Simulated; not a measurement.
# MoH+ (triplet): from Hartree-Fock to the top rungs at distance Mo1–H2 = 5.640 Å, def2-SVP, part 2 of 3

Gaussian basis; def2-SVP, core rule «outside noble gas», up to 4 orbitals frozen. The steps go on from the part before.

**6. CCSDT(Q) on ROHF**

Input file in.yaml:

```yaml
crystal:
  periodic: [false, false, false]
  atoms:
    - {symbol: Mo, position_ang: [0.000000, 0.000000, 0.000000]}
    - {symbol: H, position_ang: [0.000000, 0.000000, 5.640000]}
basis:
  gaussian: {orbitals: def2-SVP}
total_charge: 1
magnetization: {spin_polarized: false, initial_magnetization: 2}
correlation: {method: ccsdt_q, electrons: outside_noble_gas}
```

Run with:

```console
dft run in.yaml --threads 1 --pin off --events-out ev --progress --plain --max-ram 2393MiB
```

The program printed:

```text
Functional definition: HF
  name "HF"
  cite "Fock, Z. Phys. 61, 126 (1930) doi:10.1007/BF01340294"
  parent pbe
  exchange = exact_x
  correlation = 0
568 factors; integrals over basis functions are off by at most 5.0e-8 eV
mean field evaluation 1: about -1826.5470 eV, gradient 3.8e1 eV
mean field evaluation 2: about -1826.5490 eV, gradient 3.8e1 eV
mean field evaluation 4: about -1840.3029 eV, gradient 6.2e0 eV
mean field evaluation 8: about -1840.5992 eV, gradient 4.3e-1 eV
mean field evaluation 16: about -1840.6047 eV, gradient 5.0e-6 eV
mean field evaluation 32: about -1840.8233 eV, gradient 8.7e-6 eV
mean field evaluation 64: about -1840.8234 eV, gradient 3.4e-4 eV
mean field evaluation 96: about -1840.8234 eV, gradient 1.5e-3 eV
mean field evaluation 128: about -1839.9021 eV, gradient 7.5e0 eV
mean field evaluation 160: about -1840.5999 eV, gradient 2.2e-4 eV
mean field evaluation 192: about -1840.7879 eV, gradient 1.8e0 eV
mean field evaluation 224: about -1840.5793 eV, gradient 1.3e0 eV
mean field evaluation 256: about -1840.5998 eV, gradient 1.7e-6 eV
mean field evaluation 288: about -1840.6047 eV, gradient 3.2e-4 eV
mean field evaluation 320: about -1840.8098 eV, gradient 4.7e-1 eV
mean field evaluation 352: about -1840.8234 eV, gradient 7.4e-4 eV
mean field evaluation 384: about -1840.6659 eV, gradient 7.2e-1 eV
mean field evaluation 416: about -1840.8234 eV, gradient 2.3e-5 eV
mean field evaluation 448: about -1840.6659 eV, gradient 7.1e-1 eV
mean field evaluation 480: about -1840.8234 eV, gradient 8.3e-4 eV
mean field evaluation 512: about -1840.8234 eV, gradient 4.4e-3 eV
mean field evaluation 544: about -1840.8234 eV, gradient 1.6e-3 eV
mean field evaluation 576: about -1840.8234 eV, gradient 2.3e-10 eV
mean field evaluation 608: about -1840.8234 eV, gradient 6.8e-3 eV
mean field evaluation 640: about -1840.8234 eV, gradient 4.4e-6 eV
mean field evaluation 672: about -1836.5988 eV, gradient 1.1e-2 eV
mean field evaluation 704: about -1840.8234 eV, gradient 7.3e-5 eV
mean field evaluation 736: about -1840.8233 eV, gradient 7.9e-4 eV
mean field evaluation 768: about -1840.6046 eV, gradient 2.4e0 eV
mean field evaluation 800: about -1840.8233 eV, gradient 3.1e-5 eV
mean field evaluation 832: about -1840.8233 eV, gradient 2.7e-4 eV
mean field evaluation 864: about -1840.8234 eV, gradient 5.9e-7 eV
mean field evaluation 896: about -1840.8234 eV, gradient 3.6e-4 eV
mean field evaluation 928: about -1840.5980 eV, gradient 8.2e-1 eV
mean field evaluation 960: about -1840.7950 eV, gradient 5.5e-1 eV
mean field evaluation 992: about -1840.7942 eV, gradient 9.1e-7 eV
mean field evaluation 1024: about -1840.8233 eV, gradient 1.3e-2 eV
mean field evaluation 1056: about -1840.6047 eV, gradient 5.7e-4 eV
mean field evaluation 1088: about -1840.7938 eV, gradient 8.7e-2 eV
mean field evaluation 1120: about -1840.5999 eV, gradient 4.4e-4 eV
mean field evaluation 1152: about -1840.4878 eV, gradient 1.6e0 eV
mean field evaluation 1184: about -1840.7840 eV, gradient 3.8e-1 eV
mean field evaluation 1216: about -1840.6508 eV, gradient 1.5e0 eV
mean field evaluation 1248: about -1840.8130 eV, gradient 2.4e-1 eV
mean field evaluation 1280: about -1840.7669 eV, gradient 5.8e-1 eV
mean field evaluation 1312: about -1839.7692 eV, gradient 1.4e-1 eV
mean field evaluation 1344: about -1840.7923 eV, gradient 1.4e-1 eV
mean field evaluation 1376: about -1840.6047 eV, gradient 9.6e-3 eV
mean field evaluation 1408: about -1840.5624 eV, gradient 1.4e0 eV
mean field evaluation 1440: about -1839.0092 eV, gradient 1.2e1 eV
mean field evaluation 1472: about -1839.8123 eV, gradient 2.3e0 eV
mean field evaluation 1504: about -1840.7933 eV, gradient 1.1e-1 eV
mean field evaluation 1536: about -1840.5997 eV, gradient 7.4e-2 eV
mean field evaluation 1568: about -1840.5998 eV, gradient 7.2e-4 eV
mean field evaluation 1600: about -1840.6047 eV, gradient 1.8e-2 eV
mean field evaluation 1632: about -1840.6031 eV, gradient 1.6e-1 eV
mean field evaluation 1664: about -1840.6219 eV, gradient 1.4e0 eV
mean field evaluation 1696: about -1839.7696 eV, gradient 1.5e-1 eV
mean field evaluation 1728: about -1840.5940 eV, gradient 3.3e-1 eV
mean field evaluation 1760: about -1840.6047 eV, gradient 2.5e-4 eV
mean field evaluation 1792: about -1840.5997 eV, gradient 5.3e-2 eV
mean field evaluation 1824: about -1840.0433 eV, gradient 3.2e0 eV
mean field evaluation 1856: about -1840.7941 eV, gradient 1.4e-1 eV
mean field evaluation 1888: about -1840.5373 eV, gradient 7.6e-1 eV
mean field evaluation 1920: about -1840.5998 eV, gradient 6.0e-2 eV
mean field evaluation 1952: about -1840.7898 eV, gradient 2.5e-1 eV
mean field evaluation 1984: about -1840.7942 eV, gradient 7.6e-4 eV
mean field evaluation 2016: about -1840.5998 eV, gradient 1.1e-2 eV
mean field evaluation 2048: about -1840.4577 eV, gradient 1.9e0 eV
mean field evaluation 2080: about -1840.7941 eV, gradient 5.0e-2 eV
mean field evaluation 2112: about -1840.5902 eV, gradient 1.0e0 eV
mean field evaluation 2144: about -1840.5777 eV, gradient 1.2e0 eV
mean field evaluation 2176: about -1839.7692 eV, gradient 2.4e-2 eV
mean field evaluation 2208: about -1840.7896 eV, gradient 7.0e-1 eV
mean field evaluation 2240: about -1840.7942 eV, gradient 1.2e-2 eV
mean field evaluation 2272: about -1840.6721 eV, gradient 1.2e0 eV
mean field evaluation 2304: about -1840.7942 eV, gradient 4.4e-2 eV
mean field evaluation 2336: about -1838.9776 eV, gradient 8.2e-4 eV
mean field evaluation 2368: about -1840.6047 eV, gradient 1.8e-2 eV
mean field evaluation 2400: about -1840.6047 eV, gradient 1.4e-3 eV
mean field evaluation 2432: about -1840.7931 eV, gradient 1.3e-1 eV
mean field evaluation 2464: about -1840.7111 eV, gradient 1.1e0 eV
mean field evaluation 2496: about -1840.5995 eV, gradient 2.0e-1 eV
mean field evaluation 2528: about -1836.1785 eV, gradient 2.0e1 eV
mean field evaluation 2560: about -1840.5997 eV, gradient 4.8e-2 eV
mean field evaluation 2592: about -1835.9111 eV, gradient 2.1e1 eV
mean field evaluation 2624: about -1838.9340 eV, gradient 4.2e-1 eV
mean field evaluation 2656: about -1839.8385 eV, gradient 2.5e0 eV
mean field evaluation 2688: about -1838.9292 eV, gradient 5.4e-1 eV
mean field evaluation 2720: about -1838.9702 eV, gradient 6.3e-2 eV
mean field evaluation 2752: about -1838.0821 eV, gradient 2.2e0 eV
mean field evaluation 2784: about -1840.5722 eV, gradient 9.1e-1 eV
mean field evaluation 2816: about -1840.7942 eV, gradient 2.9e-3 eV
mean field evaluation 2848: about -1840.5999 eV, gradient 4.5e-3 eV
mean field evaluation 2880: about -1840.5999 eV, gradient 2.2e-4 eV
mean field evaluation 2912: about -1840.4375 eV, gradient 1.4e0 eV
mean field evaluation 2944: about -1840.6045 eV, gradient 3.6e-2 eV
mean field evaluation 2976: about -1840.6348 eV, gradient 1.7e0 eV
mean field evaluation 3008: about -1840.7943 eV, gradient 3.7e-4 eV
mean field evaluation 3040: about -1840.6041 eV, gradient 9.1e-2 eV
mean field evaluation 3072: about -1838.9797 eV, gradient 3.8e0 eV
mean field evaluation 3104: about -1839.1881 eV, gradient 3.0e0 eV
mean field evaluation 3136: about -1840.6047 eV, gradient 3.6e-3 eV
mean field evaluation 3168: about -1840.7669 eV, gradient 6.0e-1 eV
mean field evaluation 3200: about -1840.6047 eV, gradient 8.4e-4 eV
mean field evaluation 3232: about -1840.5961 eV, gradient 5.7e-1 eV
mean field evaluation 3264: about -1840.5993 eV, gradient 1.4e-1 eV
mean field evaluation 3296: about -1840.5773 eV, gradient 7.6e-1 eV
mean field evaluation 3328: about -1840.2200 eV, gradient 2.8e0 eV
mean field evaluation 3360: about -1839.7672 eV, gradient 6.8e-1 eV
mean field evaluation 3392: about -1839.1421 eV, gradient 6.7e0 eV
mean field evaluation 3424: about -1838.9531 eV, gradient 3.8e-1 eV
mean field evaluation 3456: about -1839.9180 eV, gradient 1.8e0 eV
mean field evaluation 3488: about -1840.5998 eV, gradient 2.0e-3 eV
mean field evaluation 3520: about -1838.9509 eV, gradient 3.6e-1 eV
mean field evaluation 3552: about -1838.9662 eV, gradient 2.7e-1 eV
mean field evaluation 3584: about -1840.3920 eV, gradient 2.6e0 eV
mean field evaluation 3616: about -1840.5999 eV, gradient 9.1e-3 eV
mean field evaluation 3648: about -1840.6047 eV, gradient 1.2e-2 eV
mean field evaluation 3680: about -1839.7691 eV, gradient 2.0e-2 eV
mean field evaluation 3712: about -1840.7942 eV, gradient 2.4e-2 eV
mean field evaluation 3744: about -1840.7942 eV, gradient 7.2e-3 eV
mean field evaluation 3776: about -1838.9778 eV, gradient 3.8e-4 eV
mean field evaluation 3808: about -1840.2831 eV, gradient 1.2e1 eV
mean field evaluation 3840: about -1840.5999 eV, gradient 5.4e-3 eV
mean field evaluation 3872: about -1840.6047 eV, gradient 1.7e-2 eV
mean field evaluation 3904: about -1840.4817 eV, gradient 1.3e0 eV
mean field evaluation 3936: about -1840.6020 eV, gradient 1.0e0 eV
mean field evaluation 3968: about -1840.5756 eV, gradient 1.3e0 eV
mean field evaluation 4000: about -1840.7942 eV, gradient 8.0e-3 eV
mean field evaluation 4032: about -1839.7691 eV, gradient 3.6e-3 eV
mean field evaluation 4064: about -1840.7077 eV, gradient 1.4e0 eV
mean field evaluation 4096: about -1840.6047 eV, gradient 2.8e-4 eV
mean field evaluation 4128: about -1839.2466 eV, gradient 8.1e0 eV
mean field evaluation 4160: about -1839.7474 eV, gradient 3.4e0 eV
mean field evaluation 4192: about -1840.6046 eV, gradient 6.6e-2 eV
mean field evaluation 4224: about -1840.5383 eV, gradient 1.0e0 eV
mean field evaluation 4256: about -1840.6047 eV, gradient 3.3e-3 eV
mean field evaluation 4288: about -1840.5999 eV, gradient 5.0e-4 eV
mean field evaluation 4320: about -1840.7502 eV, gradient 7.2e-1 eV
mean field evaluation 4352: about -1840.7942 eV, gradient 4.3e-3 eV
mean field evaluation 4384: about -1840.6041 eV, gradient 8.1e-2 eV
mean field evaluation 4416: about -1840.6047 eV, gradient 1.8e-3 eV
mean field evaluation 4448: about -1838.9824 eV, gradient 1.8e-1 eV
mean field evaluation 4480: about -1840.7943 eV, gradient 9.6e-3 eV
mean field evaluation 4512: about -1839.2974 eV, gradient 2.9e0 eV
mean field evaluation 4544: about -1839.8666 eV, gradient 7.6e-1 eV
mean field evaluation 4576: about -1838.9780 eV, gradient 2.5e-1 eV
mean field evaluation 4608: about -1838.9845 eV, gradient 4.4e-2 eV
mean field evaluation 4640: about -1840.7934 eV, gradient 1.1e-1 eV
mean field evaluation 4672: about -1839.7690 eV, gradient 7.0e-2 eV
mean field evaluation 4704: about -1840.5983 eV, gradient 2.1e-1 eV
mean field evaluation 4736: about -1836.0951 eV, gradient 2.0e1 eV
mean field evaluation 4768: about -1840.5999 eV, gradient 4.1e-3 eV
mean field evaluation 4800: about -1840.7943 eV, gradient 7.8e-4 eV
mean field evaluation 4832: about -1840.6000 eV, gradient 1.8e-1 eV
mean field evaluation 4864: about -1838.9636 eV, gradient 3.0e-1 eV
mean field evaluation 4896: about -1840.7942 eV, gradient 1.1e-2 eV
mean field evaluation 4928: about -1838.4275 eV, gradient 2.9e0 eV
mean field evaluation 4960: about -1838.9017 eV, gradient 2.0e0 eV
mean field evaluation 4992: about -1838.9848 eV, gradient 1.9e-4 eV
mean field evaluation 5024: about -1840.7942 eV, gradient 7.7e-4 eV
mean field -1840.82336435 eV, -67.6490108849 hartree, gradient 2.0e-10 eV, S^2 2.000000; 56 other end points of the search recorded, 0 dependent functions left out
[... 30 lines left out ...]
determinant -1840.82336435 eV, -67.6490108849 hartree, with singles and doubles -1842.60740827 eV, -67.7145732897 hartree
determinant -1840.82335124 eV, -67.6490104033 hartree, with singles and doubles -1842.60715281 eV, -67.7145639018 hartree
determinant -1840.82330787 eV, -67.6490088094 hartree, with singles and doubles -1842.60728549 eV, -67.7145687776 hartree
determinant -1840.79425952 eV, -67.6479413021 hartree, with singles and doubles -1842.60522805 eV, -67.7144931683 hartree
determinant -1840.79423449 eV, -67.6479403825 hartree, with singles and doubles -1842.60537680 eV, -67.7144986346 hartree
determinant -1840.79421839 eV, -67.6479397907 hartree, with singles and doubles -1842.60566130 eV, -67.7145090897 hartree
determinant -1840.79420766 eV, -67.6479393963 hartree, with singles and doubles -1842.60480710 eV, -67.7144776985 hartree
determinant -1840.60473265 eV, -67.6409763182 hartree, with singles and doubles -1842.49699539 eV, -67.7105156914 hartree
determinant -1840.60468045 eV, -67.6409743997 hartree, with singles and doubles -1842.49647692 eV, -67.7104966380 hartree
determinant -1840.59987842 eV, -67.6407979286 hartree, with singles and doubles -1842.55171386 eV, -67.7125265581 hartree
determinant -1840.59986734 eV, -67.6407975213 hartree, with singles and doubles -1842.55185415 eV, -67.7125317137 hartree
determinant -1840.59985318 eV, -67.6407970009 hartree, with singles and doubles -1842.55151949 eV, -67.7125194148 hartree
determinant -1840.59976901 eV, -67.6407939076 hartree, with singles and doubles -1842.55282114 eV, -67.7125672496 hartree
determinant -1839.76913046 eV, -67.6102685040 hartree, with singles and doubles -1841.51524353 eV, -67.6744369760 hartree
determinant -1839.76908705 eV, -67.6102669088 hartree, with singles and doubles -1841.51521562 eV, -67.6744359502 hartree
determinant -1838.98476646 eV, -67.5814436587 hartree, with singles and doubles -1841.36723411 eV, -67.6689977302 hartree
determinant -1838.98457799 eV, -67.5814367327 hartree, with singles and doubles -1841.36737932 eV, -67.6690030663 hartree
determinant -1838.97784762 eV, -67.5811893959 hartree, with singles and doubles -1841.70411616 eV, -67.6813779171 hartree
determinant -1838.97758169 eV, -67.5811796235 hartree, with singles and doubles -1841.69849793 eV, -67.6811714507 hartree
determinant -1836.55672343 eV, -67.4922147232 hartree, with singles and doubles -1841.22031699 eV, -67.6635986256 hartree
determinant -1840.82336435 eV, -67.6490108849 hartree, with no singles and doubles
determinant -1840.82335124 eV, -67.6490104033 hartree, with no singles and doubles
determinant -1840.82330787 eV, -67.6490088094 hartree, with no singles and doubles
determinant -1840.79425952 eV, -67.6479413021 hartree, with singles and doubles -1842.62329428 eV, -67.7151570899 hartree
determinant -1840.79423449 eV, -67.6479403825 hartree, with singles and doubles -1842.62327503 eV, -67.7151563824 hartree
determinant -1840.79421839 eV, -67.6479397907 hartree, with singles and doubles -1842.62327484 eV, -67.7151563755 hartree
determinant -1840.79420766 eV, -67.6479393963 hartree, with singles and doubles -1842.62327396 eV, -67.7151563431 hartree
determinant -1840.60473265 eV, -67.6409763182 hartree, with singles and doubles -1842.51056515 eV, -67.7110143706 hartree
determinant -1840.60468045 eV, -67.6409743997 hartree, with singles and doubles -1842.51055204 eV, -67.7110138891 hartree
determinant -1840.59987842 eV, -67.6407979286 hartree, with singles and doubles -1842.56183020 eV, -67.7128983266 hartree
determinant -1840.59986734 eV, -67.6407975213 hartree, with singles and doubles -1842.56185231 eV, -67.7128991392 hartree
determinant -1840.59985318 eV, -67.6407970009 hartree, with singles and doubles -1842.56184789 eV, -67.7128989765 hartree
determinant -1840.59976901 eV, -67.6407939076 hartree, with singles and doubles -1842.56175652 eV, -67.7128956190 hartree
determinant -1840.82336435 eV, -67.6490108849 hartree, with singles and doubles -1842.60728267 eV, -67.7145686739 hartree
determinant -1840.82335124 eV, -67.6490104033 hartree, with singles and doubles -1842.60728362 eV, -67.7145687089 hartree
determinant -1840.82330787 eV, -67.6490088094 hartree, with singles and doubles -1842.60725347 eV, -67.7145676011 hartree
determinant -1838.98476646 eV, -67.5814436587 hartree, with singles and doubles -1841.36588279 eV, -67.6689480699 hartree
determinant -1838.98457799 eV, -67.5814367327 hartree, with singles and doubles -1841.36565869 eV, -67.6689398344 hartree
determinant -1838.97784762 eV, -67.5811893959 hartree, with singles and doubles -1841.67105136 eV, -67.6801628080 hartree
determinant -1838.97758169 eV, -67.5811796235 hartree, with singles and doubles -1841.67082114 eV, -67.6801543475 hartree
determinant -1840.82336435 eV, -67.6490108849 hartree, with no singles and doubles
determinant -1840.82335124 eV, -67.6490104033 hartree, with no singles and doubles
determinant -1840.82330787 eV, -67.6490088094 hartree, with no singles and doubles
unrestricted determinant -1843.26704679 eV, -67.7388145581 hartree, S^2 4.0059
4 core orbitals not correlated: weight in the atoms' cores, before any rotation towards them, 0.999 or more for the frozen orbitals, at most 0.000 for the correlated occupied ones
[... 1 line left out ...]
second order -1.44642429 eV of doubles, -0.00179654 eV of singles
[... 354 lines left out ...]
the amplitudes didn't converge, or were refused; trying again from the screening CCSD amplitudes
[... 356 lines left out ...]
Error: not converged in 300 cycles: update norm 2.262e-3, energy change 8.134e-7 eV, smallest ratio of the change in the update to the step in singles and doubles: 2.3e-2
```

Run time: 2.5 min. Hardware: 1 thread of Arm Neoverse V1, shared host.

The run did not converge; it gives no energy for the table.

(Continued in part 3 of 3.)
